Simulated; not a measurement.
# Ta3Ru: mixing Ta and Nb on one sublattice, part 2 of 4

Do Ta and Nb mix on the Ta sites of Ta3Ru? Both end members and a few ordered cells of 8 atoms are relaxed.

DFT PBEsol, scalar-relativistic, plane waves, PAW.

## Step 7: End member Nb3Ru in the supercell

The input, input.yaml:

```yaml
crystal:
  lattice:
    - [3.1916315095, 3.1916315095, 0.0]
    - [-3.1916315095, 3.1916315095, 0.0]
    - [0.0, 0.0, 6.383263019]
  atoms:
    - { symbol: Nb, position: [0.5, 0.0, 0.25] }
    - { symbol: Nb, position: [0.0, 0.5, 0.75] }
    - { symbol: Nb, position: [0.5, 0.0, 0.75] }
    - { symbol: Nb, position: [0.0, 0.5, 0.25] }
    - { symbol: Nb, position: [0.0, 0.0, 0.5] }
    - { symbol: Nb, position: [0.5, 0.5, 0.0] }
    - { symbol: Ru, position: [0.5, 0.5, 0.5] }
    - { symbol: Ru, position: [0.0, 0.0, 0.0] }
basis:
  ecutwfc: 420
kpoints:
  mp_grid: { grid: [8, 8, 6] }
hamiltonian:
  xc: pbesol
scf:
  occupations: { method: gaussian, width: 0.1 }
output:
  forces: true
  stress: true
  eigenvalues: true
  write_density: true
  write_potential: true
  elf: true
  volumetric_format: npy
relax:
  adjacent_minimum: "off"
  f_tol: 0.015
  max_steps: 60
  cell: { stress_tol: 0.15 }
```

Started as:

```
> dft run input.yaml --threads 1 --pin off --max-ram 2560MiB --backend cpu --events-out ev --progress --plain --runs-dir out
```

Standard output:

```text
Warning: RAYON_NUM_THREADS=1 ignored (pool sized by the plan → 1); use --threads N
Engine: dft, aarch64-unknown-linux-gnu
Pseudopotentials: kind: paw
Pseudopotential: Nb, paw, valence charge 13, recommended cutoff 420 eV (normal), Nb.paw
Pseudopotential: Ru, paw, valence charge 16, recommended cutoff 420 eV (normal), Ru.paw
Functional definition: PBEsol
  exchange = pbesol_x
  correlation = pbesol_c
Crystal: 8 atoms, lattice volume = 130.046 Å³
Basis set: ecut = 420 eV, 2509 PW (Γ), exchange–correlation on 64×64×90 points (8 copies of the dense FFT grid, shifted against one another)
Bands: 66, of which v1, the nominal top of the filled ones, is band 55 counted from 1 (54 counted from 0)
Symmetry: 32 space group operations
Space group: Fm-3m (ITA 225), of the structure as read, at distance tolerance 5.1e-5 Å
k-points: 60 of 384
Non-local potential: Nb, projectors of the file, l = 0: 3, l = 1: 2, l = 2: 2, l = 3: 1
Non-local potential: Ru, projectors of the file, l = 0: 3, l = 1: 2, l = 2: 2, l = 3: 1
PAW form: soft (Blöchl's): semilocal exchange-correlation on the pseudo side does not see the compensation charge
PAW frozen core: Nb, regenerated for the run's functional, and the local potential with it (the file was generated under x = pbe(κ = 0.804, μ = 0.2195149727645171), c = pbe(β = 0.06672455060314922))
PAW frozen core: Ru, regenerated for the run's functional, and the local potential with it (the file was generated under x = pbe(κ = 0.804, μ = 0.2195149727645171), c = pbe(β = 0.06672455060314922))
PAW one-centre angular grid: Nb, 590 points (default); XC on 64 Gauss nodes
PAW one-centre angular grid: Ru, 590 points (default); XC on 64 Gauss nodes
Initial density: superposition of atomic densities (neutral atoms: chi_scale 0, normalization atom), corrected by the library's trained network
Initial wavefunctions: pseudopotential atomic-orbital guess
Functional: x = pbesol(κ = 0.804, μ = 0.12345679012345678), c = pbesol(β = 0.046)
SCF iter   1: F=—  HF=-38607.400828 eV  |F-HF|=—  |Δ(HF+E_count)|=         —  Δρ=8.89e-3  dr2=1.49e-1  ethr=1.77e-3  ⟨swp⟩=4.1  Hψ=12272  notcnv=0  defer=2
preconditioner: auto → Kerker (q_TF=auto, 2.653 Å⁻¹)  [metal: Δε(μ)=0.027 eV  Ē_g=4.113 eV  σ=0.100 eV  W_gap=0.15  n_scr=36 (ndim 8)  ℏωp=22.1 eV  f_vac=0.000  D(μ)=3.64/eV (n_scr^D=28)]
SCF iter   2: F=—  HF=-38607.386133 eV  |F-HF|=—  |Δ(HF+E_count)|=   1.47e-2  Δρ=3.63e-3  dr2=2.35e-2  ethr=1.35e-4  ⟨swp⟩=1.0  Hψ=4560  notcnv=0  defer=10
SCF iter   3: F=—  HF=-38607.382596 eV  |F-HF|=—  |Δ(HF+E_count)|=   3.54e-3  Δρ=5.54e-4  dr2=2.18e-4  ethr=2.14e-5  ⟨swp⟩=2.0  Hψ=4993  notcnv=0  defer=10
SCF iter   4: F=—  HF=-38607.382583 eV  |F-HF|=—  |Δ(HF+E_count)|=   1.22e-5  Δρ=7.63e-5  dr2=7.52e-6  ethr=1.98e-7  ⟨swp⟩=2.0  Hψ=7046  notcnv=0  defer=10
SCF iter   5: F=—  HF=-38607.382611 eV  |F-HF|=—  |Δ(HF+E_count)|=   2.80e-5  Δρ=2.47e-5  dr2=1.14e-6  ethr=6.83e-9  ⟨swp⟩=2.0  Hψ=5252  notcnv=0  defer=10
SCF iter   6: F=-38607.382611 eV  HF=-38607.382611 eV  |F-HF|=1.74e-8  |Δ(HF+E_count)|=   1.11e-7  Δρ=4.61e-6  dr2=2.74e-8  ethr=9.09e-11  ⟨swp⟩=10.2  Hψ=24938  notcnv=0
SCF 1 converged in 6 iterations: F = -38607.382611 eV  dr2 = 2.74e-8
relax step   1: F+E_penalty+E_count = -38607.38261124 eV  Δ(F+E_penalty+E_count) = +0.000e0 eV  max|allowed force component| = 1.908e-17 eV/Å  Δτ_max = 0.0000 Å  P = -0.157 GPa  Ω = 130.046 Å³  (6 SCF iters, dr2 threshold 1.00e-7 eV, accepted)
[... 13 lines left out ...]
relax step   2: F+E_penalty+E_count = -38607.38229689 eV  Δ(F+E_penalty+E_count) = +3.144e-4 eV  max|allowed force component| = 3.730e-17 eV/Å  Δτ_max = 0.0000 Å  P = +0.380 GPa  Ω = 129.735 Å³  energy of the carried Pulay correction = +5.279e-5 eV  (6 SCF iters, rejected (line search))
[... 27 lines left out ...]
relax step   4: F+E_penalty+E_count = -38607.38267099 eV  Δ(F+E_penalty+E_count) = +1.304e-5 eV  max|allowed force component| = 3.383e-17 eV/Å  Δτ_max = 0.0000 Å  P = +0.004 GPa  Ω = 129.953 Å³  stress off target by 9.23e-3 GPa  SCF on the basis re-selected at this cell (its energy is not comparable with the rows above)  (7 SCF iters)
[... 1 line left out ...]
SCF converged after 7 iterations
Free energy (F): -38607.382671 eV
Harris-Foulkes:  -38607.382671 eV  (|F-HF|=7.28e-12)
Internal energy: -38607.364382 eV  (E = F + TS)
E sigma→0 (E₀):  -38607.373527 eV
Entropy (-TS):   -0.018289 eV (-2.286 meV/atom)
Fermi energy:    19.896604 eV
--- Per-component energies (eV) ---
  E_band       = -481.646700
  E_kinetic    = 3408.024948
  E_local      = -6795.088971  (includes V_loc(G=0)·N_el)
  E_nonlocal   = 1417.851465
  E_hartree    = 2172.441124
  E_xc         = -1430.345002
  E_vxc        = -1758.341591  (∫ρ·V_xc dr)
  E_paw        = -24905.813209  (= ΣΔE_a)
  E_vpaw       = -1098.974450  (= ΣTr[D̂ρ^β])
  E_aug_tail   = -0.000351  (compensation charges beyond the density's cutoff)
  E_ewald      = -12476.073232
  E_core_change = 1.638846  (= ΣΔE_core)
  E_smearing   = -0.018289  (= −TS)
  E_closure    = 0.000000  (closes the sum)
  Σ components = -38607.382671   (vs F -38607.382671, Δ=0.00e0)
--- Forces (eV/Å), atoms counted from 1 ---
  atom   1  Nb    -0.00000000     0.00000000    -0.00000000
  atom   2  Nb    -0.00000000     0.00000000    -0.00000000
  atom   3  Nb     0.00000000    -0.00000000    -0.00000000
  atom   4  Nb     0.00000000    -0.00000000     0.00000000
  atom   5  Nb     0.00000000    -0.00000000    -0.00000000
  atom   6  Nb     0.00000000    -0.00000000     0.00000000
  atom   7  Ru     0.00000000    -0.00000000    -0.00000000
  atom   8  Ru    -0.00000000    -0.00000000    -0.00000000
  max |Σ_I F_I| component: 9.02e-17 eV/Å
--- Stress (GPa, compression-positive) ---
        0.000769      -0.000000       0.000000
        0.000000       0.000769       0.000000
        0.000000       0.000000       0.009231
  P = ⅓ Tr σ = 0.0036 GPa (0.036 kbar)
--- Band table (eV; the first three rows and the last of 60) ---
[... 4 lines left out ...]
--- Relaxed structure (3 steps of the walk, 2 accepted, 1 SCFs on fresh bases) ---
  F+E_penalty+E_count = -38607.38267099 eV   max|allowed force component| = 3.383e-17 eV/Å   (the final SCF, on the basis selected at the relaxed cell)
  cell:  # Å, volume = 129.9526 Å³
    - [3.1904655282102405, 3.1904655282102405, 0.0]
    - [-3.1904655282102405, 3.1904655282102405, 0.0]
    - [0.0, 0.0, 6.38332555722982]
  atoms:
    - { symbol: Nb, position: [0.5, 0.0, 0.25] }
    - { symbol: Nb, position: [0.0, 0.5, 0.75] }
    - { symbol: Nb, position: [0.5, 0.0, 0.75] }
    - { symbol: Nb, position: [0.0, 0.5, 0.25] }
    - { symbol: Nb, position: [2.6702124033098955e-38, -3.590975301002963e-38, 0.5] }
    - { symbol: Nb, position: [0.5, 0.5, 0.0] }
    - { symbol: Ru, position: [0.5, 0.5, 0.5] }
    - { symbol: Ru, position: [3.4068227214643497e-38, -2.854364982848509e-38, 0.0] }
```

Run time: 1.9 min. Hardware: 1 thread of Arm Neoverse V2, shared host; peak memory 0.64 GiB.

The steps of the relaxation:

```csv
step,energy from step 1 (eV/cell),largest force component (eV/Å),pressure (GPa),volume (Å³)
1,0.0000,0.0000,-0.16,130.05
2,0.0003,0.0000,0.38,129.73
3,-0.0001,0.0000,0.00,129.95
4,-0.0001,0.0000,0.00,129.95
```

Step 1 is the start. Step 4 repeats the geometry before it on a plane-wave basis chosen anew for that cell, so its energy need not be comparable with the rows above. Step 2 was tried and not accepted.

Lengths and angles in the start's conventional setting:

|  | before | after | change |
| --- | --- | --- | --- |
| a (Å) | 6.383 | 6.381 | 0.0 % |
| b (Å) | 6.383 | 6.381 | 0.0 % |
| c (Å) | 6.383 | 6.383 | 0.0 % |
| volume (Å³/atom) | 16.26 | 16.24 | -0.1 % |
| shortest distance (Å) | 2.764 | 2.763 | 0.0 % |
| space group (0.01 Å) | Fm-3m | Fm-3m | same |

The maps below are laid out on this run's own conventional cell (a, b, c = 6.381, 6.381, 6.383 Å).

Density in a lattice plane of the grid's cell (edges 6.38 and 6.38 Å, at 0.000 of the third edge), which holds Nb and Ru.

Ten even steps from '0' (0.22 e/Å³) to '9' (10.09 e/Å³):
```
874100000024442000000147
331000000012221000000013
000000000000000000000000
000000000000000000000000
000000000000000000000000
000000000000000000000000
000000000000000000000000
221000000013331000000012
442000000147874100000024
443100000159995100000134
442000000147874100000024
221000000013331000000012
000000000000000000000000
000000000000000000000000
000000000000000000000000
000000000000000000000000
000000000000000000000000
331000000012221000000013
874100000024442000000147
995100000134443100000159
```
Columns run along the first of these edges and rows up along the second, over one cell in 24 and 20 even steps from the bottom left corner. Atoms in the plane (fractional): Nb at (0.00, 0.50), Nb at (0.50, 0.00), Ru at (0.50, 0.50), Ru at (0.00, 0.00).

ELF in the same plane.

Ten even steps from '0' (0.06) to '9' (0.73):
```
688424521698689612542488
775335542379997324553357
223345554222222245554332
334554445432123454445543
455654345655455654345655
123454445543334554445432
222245554332223345554222
997324553357775335542379
699512542488688424521599
059612432585158523421695
699512542488688424521599
997324553357775335542379
222245554332223345554222
123454445543334554445432
455654345655455654345655
334554445432123454445543
223345554222222245554332
775335542379997324553357
688424521698689612542488
158523421695059612432585
```
Columns run along the first of these edges and rows up along the second, over one cell in 24 and 20 even steps from the bottom left corner. Atoms in the plane (fractional): Nb at (0.00, 0.50), Nb at (0.50, 0.00), Ru at (0.50, 0.50), Ru at (0.00, 0.00).

Both are smooth fields of the valence electrons: close to the nuclei they are not physical.

The highest ELF values outside the cores: 0.46 between the atoms, 1.8 Å from Nb.

## Step 8: 3 of 6 sites taken by Nb (atoms 1 3 5)

The input, input.yaml:

```yaml
crystal:
  lattice:
    - [3.1938857696, 3.1938857696, 0.0]
    - [-3.1938857696, 3.1938857696, 0.0]
    - [0.0, 0.0, 6.3877715393]
  atoms:
    - { symbol: Nb, position: [0.5, 0.0, 0.25] }
    - { symbol: Ta, position: [0.0, 0.5, 0.75] }
    - { symbol: Nb, position: [0.5, 0.0, 0.75] }
    - { symbol: Ta, position: [0.0, 0.5, 0.25] }
    - { symbol: Nb, position: [0.0, 0.0, 0.5] }
    - { symbol: Ta, position: [0.5, 0.5, 0.0] }
    - { symbol: Ru, position: [0.5, 0.5, 0.5] }
    - { symbol: Ru, position: [0.0, 0.0, 0.0] }
basis:
  ecutwfc: 420
kpoints:
  mp_grid: { grid: [8, 8, 6] }
hamiltonian:
  xc: pbesol
scf:
  occupations: { method: gaussian, width: 0.1 }
output:
  forces: true
  stress: true
  eigenvalues: true
relax:
  adjacent_minimum: "off"
  f_tol: 0.015
  max_steps: 60
  cell: { stress_tol: 0.15 }
```

Started as:

```
> dft run input.yaml --threads 1 --pin off --max-ram 2560MiB --backend cpu --events-out ev --progress --plain --runs-dir out
```

Standard output:

```text
Warning: RAYON_NUM_THREADS=1 ignored (pool sized by the plan → 1); use --threads N
[... 8 set-up lines as earlier in the session ...]
Crystal: 8 atoms, lattice volume = 130.322 Å³
Basis set: ecut = 420 eV, 2509 PW (Γ), exchange–correlation on 64×64×90 points (8 copies of the dense FFT grid, shifted against one another)
Bands: 66, of which v1, the nominal top of the filled ones, is band 55 counted from 1 (54 counted from 0)
Symmetry: 8 space group operations
Space group: Pmmm (ITA 47), of the structure as read, at distance tolerance 5.1e-5 Å
k-points: 100 of 384
[... 1 set-up line as earlier in the session ...]
Non-local potential: Ta, projectors of the file, l = 0: 3, l = 1: 2, l = 2: 2, l = 3: 1
[... 3 set-up lines as earlier in the session ...]
PAW frozen core: Ta, regenerated for the run's functional, and the local potential with it (the file was generated under x = pbe(κ = 0.804, μ = 0.2195149727645171), c = pbe(β = 0.06672455060314922))
[... 2 set-up lines as earlier in the session ...]
PAW one-centre angular grid: Ta, 590 points (default); XC on 64 Gauss nodes
[... 4 set-up lines as earlier in the session ...]
SCF iter   1: F=—  HF=-54540.602776 eV  |F-HF|=—  |Δ(HF+E_count)|=         —  Δρ=9.84e-3  dr2=2.02e-1  ethr=1.77e-3  ⟨swp⟩=4.1  Hψ=21267  notcnv=0  defer=7
preconditioner: auto → Kerker (q_TF=auto, 2.652 Å⁻¹)  [metal: Δε(μ)=0.004 eV  Ē_g=4.330 eV  σ=0.100 eV  W_gap=0.02  n_scr=36 (ndim 8)  ℏωp=22.1 eV  f_vac=0.000  D(μ)=3.87/eV (n_scr^D=28)]
SCF iter   2: F=—  HF=-54540.584857 eV  |F-HF|=—  |Δ(HF+E_count)|=   1.79e-2  Δρ=4.07e-3  dr2=3.59e-2  ethr=1.84e-4  ⟨swp⟩=1.0  Hψ=7600  notcnv=0  defer=15
SCF iter   3: F=—  HF=-54540.580658 eV  |F-HF|=—  |Δ(HF+E_count)|=   4.20e-3  Δρ=5.12e-4  dr2=2.87e-4  ethr=3.26e-5  ⟨swp⟩=2.0  Hψ=7862  notcnv=0  defer=15
SCF iter   4: F=—  HF=-54540.580661 eV  |F-HF|=—  |Δ(HF+E_count)|=   2.27e-6  Δρ=6.85e-5  dr2=7.46e-6  ethr=2.61e-7  ⟨swp⟩=2.0  Hψ=11699  notcnv=0  defer=15
SCF iter   5: F=—  HF=-54540.580741 eV  |F-HF|=—  |Δ(HF+E_count)|=   8.03e-5  Δρ=2.91e-5  dr2=2.13e-6  ethr=6.79e-9  ⟨swp⟩=2.0  Hψ=11818  notcnv=0  defer=15
SCF iter   6: F=-54540.580741 eV  HF=-54540.580741 eV  |F-HF|=4.16e-8  |Δ(HF+E_count)|=   2.65e-7  Δρ=4.68e-6  dr2=5.41e-8  ethr=9.09e-11  ⟨swp⟩=8.3  Hψ=29610  notcnv=0
SCF 1 converged in 6 iterations: F = -54540.580741 eV  dr2 = 5.41e-8
relax step   1: F+E_penalty+E_count = -54540.58074074 eV  Δ(F+E_penalty+E_count) = +0.000e0 eV  max|allowed force component| = 1.504e-1 eV/Å  Δτ_max = 0.0000 Å  P = -0.005 GPa  Ω = 130.322 Å³  (6 SCF iters, dr2 threshold 1.00e-7 eV, accepted)
[... 14 lines left out ...]
relax step   2: F+E_penalty+E_count = -54540.56201921 eV  Δ(F+E_penalty+E_count) = +1.872e-2 eV  max|allowed force component| = 4.917e-1 eV/Å  Δτ_max = 0.0279 Å  P = +0.050 GPa  Ω = 130.311 Å³  energy of the carried Pulay correction = +2.832e-6 eV  (6 SCF iters, dr2 threshold 8.00e-7 eV, rejected (line search))
[... 29 lines left out ...]
relax step   4: F+E_penalty+E_count = -54540.58273054 eV  Δ(F+E_penalty+E_count) = +4.724e-6 eV  max|allowed force component| = 6.542e-4 eV/Å  Δτ_max = 0.0000 Å  P = -0.019 GPa  Ω = 130.324 Å³  stress off target by 7.32e-2 GPa  SCF on the basis re-selected at this cell (its energy is not comparable with the rows above)  (7 SCF iters)
[... 1 line left out ...]
SCF converged after 7 iterations
Free energy (F): -54540.582731 eV
Harris-Foulkes:  -54540.582731 eV  (|F-HF|=0.00e0)
Internal energy: -54540.562121 eV  (E = F + TS)
E sigma→0 (E₀):  -54540.572426 eV
Entropy (-TS):   -0.020610 eV (-2.576 meV/atom)
Fermi energy:    20.155818 eV
--- Per-component energies (eV) ---
  E_band       = -593.055876
  E_kinetic    = 3319.346037
  E_local      = -6383.396128  (includes V_loc(G=0)·N_el)
  E_nonlocal   = 1106.682092
  E_hartree    = 2106.682224
  E_xc         = -1557.141602
  E_vxc        = -1731.308556  (∫ρ·V_xc dr)
  E_paw        = -40670.349611  (= ΣΔE_a)
  E_vpaw       = -1117.743846  (= ΣTr[D̂ρ^β])
  E_aug_tail   = 0.000081  (compensation charges beyond the density's cutoff)
  E_ewald      = -12464.098872
  E_core_change = 1.713658  (= ΣΔE_core)
  E_smearing   = -0.020610  (= −TS)
  E_closure    = -0.000000  (closes the sum)
  Σ components = -54540.582731   (vs F -54540.582731, Δ=0.00e0)
--- Forces (eV/Å), atoms counted from 1 ---
  atom   1  Nb     0.00000000     0.00000000     0.00065418
  atom   2  Ta     0.00000000     0.00000000     0.00057042
  atom   3  Nb     0.00000000    -0.00000000    -0.00065418
  atom   4  Ta     0.00000000    -0.00000000    -0.00057042
  atom   5  Nb     0.00000000    -0.00000000     0.00000000
  atom   6  Ta     0.00000000     0.00000000     0.00000000
  atom   7  Ru     0.00000000     0.00000000     0.00000000
  atom   8  Ru    -0.00000000     0.00000000     0.00000000
  max |Σ_I F_I| component: 2.17e-19 eV/Å
--- Stress (GPa, compression-positive) ---
        0.007450       0.011260       0.000000
        0.011260       0.007450       0.000000
        0.000000       0.000000      -0.073152
  P = ⅓ Tr σ = -0.0194 GPa (-0.194 kbar)
--- Band table (eV; the first three rows and the last of 100) ---
[... 4 lines left out ...]
--- Relaxed structure (3 steps of the walk, 2 accepted, 1 SCFs on fresh bases) ---
  F+E_penalty+E_count = -54540.58273054 eV   max|allowed force component| = 6.542e-4 eV/Å   (the final SCF, on the basis selected at the relaxed cell)
  cell:  # Å, volume = 130.3238 Å³
    - [3.19476666641016, 3.19476666641016, 1.819889758157759e-34]
    - [-3.1941288143614153, 3.1941288143614153, -3.033149596929598e-34]
    - [6.066299193954163e-34, -1.2132598387908327e-34, 6.385606124881482]
  atoms:
    - { symbol: Nb, position: [0.49999999999999994, 2.8604383299105836e-35, 0.2510209327288327] }
    - { symbol: Ta, position: [-5.688602087819208e-35, 0.5, 0.7489638965857678] }
    - { symbol: Nb, position: [0.49999999999999994, 8.534779984414597e-35, 0.7489790672711673] }
    - { symbol: Ta, position: [-1.9066933780254226e-35, 0.5, 0.2510361034142323] }
    - { symbol: Nb, position: [-1.7908849768978015e-36, 2.4607272545583758e-36, 0.5] }
    - { symbol: Ta, position: [0.49999999999999994, 0.5, 1.6973089375771822e-20] }
    - { symbol: Ru, position: [0.49999999999999994, 0.5, 0.5] }
    - { symbol: Ru, position: [-8.901518385910066e-36, 9.57136066357064e-36, 1.6973089375771822e-20] }
```

Run time: 3.2 min. Hardware: 1 thread of Arm Neoverse V2, shared host; peak memory 0.84 GiB.

The steps of the relaxation:

| step | energy from step 1 (eV/cell) | largest force component (eV/Å) | pressure (GPa) | volume (Å³) |
| --- | --- | --- | --- | --- |
| 1 | 0.0000 | 0.1504 | -0.01 | 130.32 |
| 2 | 0.0187 | 0.4917 | 0.05 | 130.31 |
| 3 | -0.0020 | 0.0007 | -0.02 | 130.32 |
| 4 | -0.0020 | 0.0007 | -0.02 | 130.32 |

Step 1 is the start. Step 4 repeats the geometry before it on a plane-wave basis chosen anew for that cell, so its energy need not be comparable with the rows above. Step 2 was tried and not accepted.

|  | before | after | change |
| --- | --- | --- | --- |
| a (Å) | 4.517 | 4.518 | 0.0 % |
| b (Å) | 4.517 | 4.517 | 0.0 % |
| c (Å) | 6.388 | 6.386 | 0.0 % |
| volume (Å³/atom) | 16.29 | 16.29 | 0.0 % |
| shortest distance (Å) | 2.766 | 2.762 | -0.1 % |
| space group (0.01 Å) | Pmmm | Pmmm | same |

The run keeps the 8 symmetry operations of the start, so it could not have lowered the symmetry.

(Part 2 of 4 ends here.)
